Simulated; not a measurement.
HfTaCN under changes of volume

One of the cells (11.570 Å³/atom); the others are scaled copies at fixed shape and fractional positions:

```
Ta Hf N C
1.0
     1.59696    0.92200    5.23866
    -1.59696    0.92200    5.23866
     0.00000   -1.84401    5.23866
Ta Hf N C
1 1 1 1
Direct
  0.25366 0.25366 0.25366
  0.74708 0.74708 0.74708
  0.50174 0.50174 0.50174
  0.99753 0.99753 0.99753
```

The cell comes from a database or a generator and needn't be the stable form of this composition.

| Quantity | Value |
| --- | --- |
| Program | unnamed code |
| Functional | r2SCAN |
| Potentials or basis | built-in PAW |
| Cutoff | 500 eV (not typed: the program's choice for these potentials) |
| k mesh | 10 × 10 × 10 |
| Occupations | fermi-dirac, width 0.05 eV |
| Spin | no spin polarisation |

| volume (Å³/atom) | energy over the lowest point (meV/atom) | pressure (GPa) | largest force (eV/Å) |
| --- | --- | --- | --- |
| 10.876 | 26.70 | 16.6 | 0.297 |
| 11.107 | 8.23 | 9.1 | 0.180 |
| 11.339 | 0.00 | 2.4 | 0.070 |
| 11.570 | 1.00 | -3.6 | 0.066 |
| 11.802 | ? | ? | ? |
| 12.033 | 27.08 | -14.0 | 0.220 |
| 12.264 | 50.59 | -18.4 | 0.304 |

Problem. What does the run at 11.802 Å³/atom give?

Solution. Energy over the lowest point 10.30 meV/atom; pressure -9.1 GPa; largest force 0.135 eV/Å.

Worked out: A Birch-Murnaghan fit of order 3 (a polynomial in V^(-2/3)) to the other rows has its minimum at 11.43 Å³/atom with B0 = V·E''(V) = 303 GPa and B' = 4.2 at fixed shape and positions, which overstates the stiffness. It gives 10.32 meV/atom at 11.802 Å³/atom, against the run's 10.30, and -dE/dV = -9.1 GPa, against -9.1.

Energies are extrapolated to zero smearing.

Caveats: the PAW data sets come from PBE, with cores solved anew for the run's functional, which leaves a small shift of forces and pressure.

Run times: 7 timed runs behind this (r2SCAN single point; inputs of 4 atoms) took 22 to 38 s of wall time each (median 28 s), on 2 threads of Arm Neoverse V1. Launch command: `dft run input.yaml --threads 2 --pin off --max-ram 5632MiB --backend cpu --events-out ev --progress --plain --runs-dir out`. The hosts were shared, and the program was a development build.
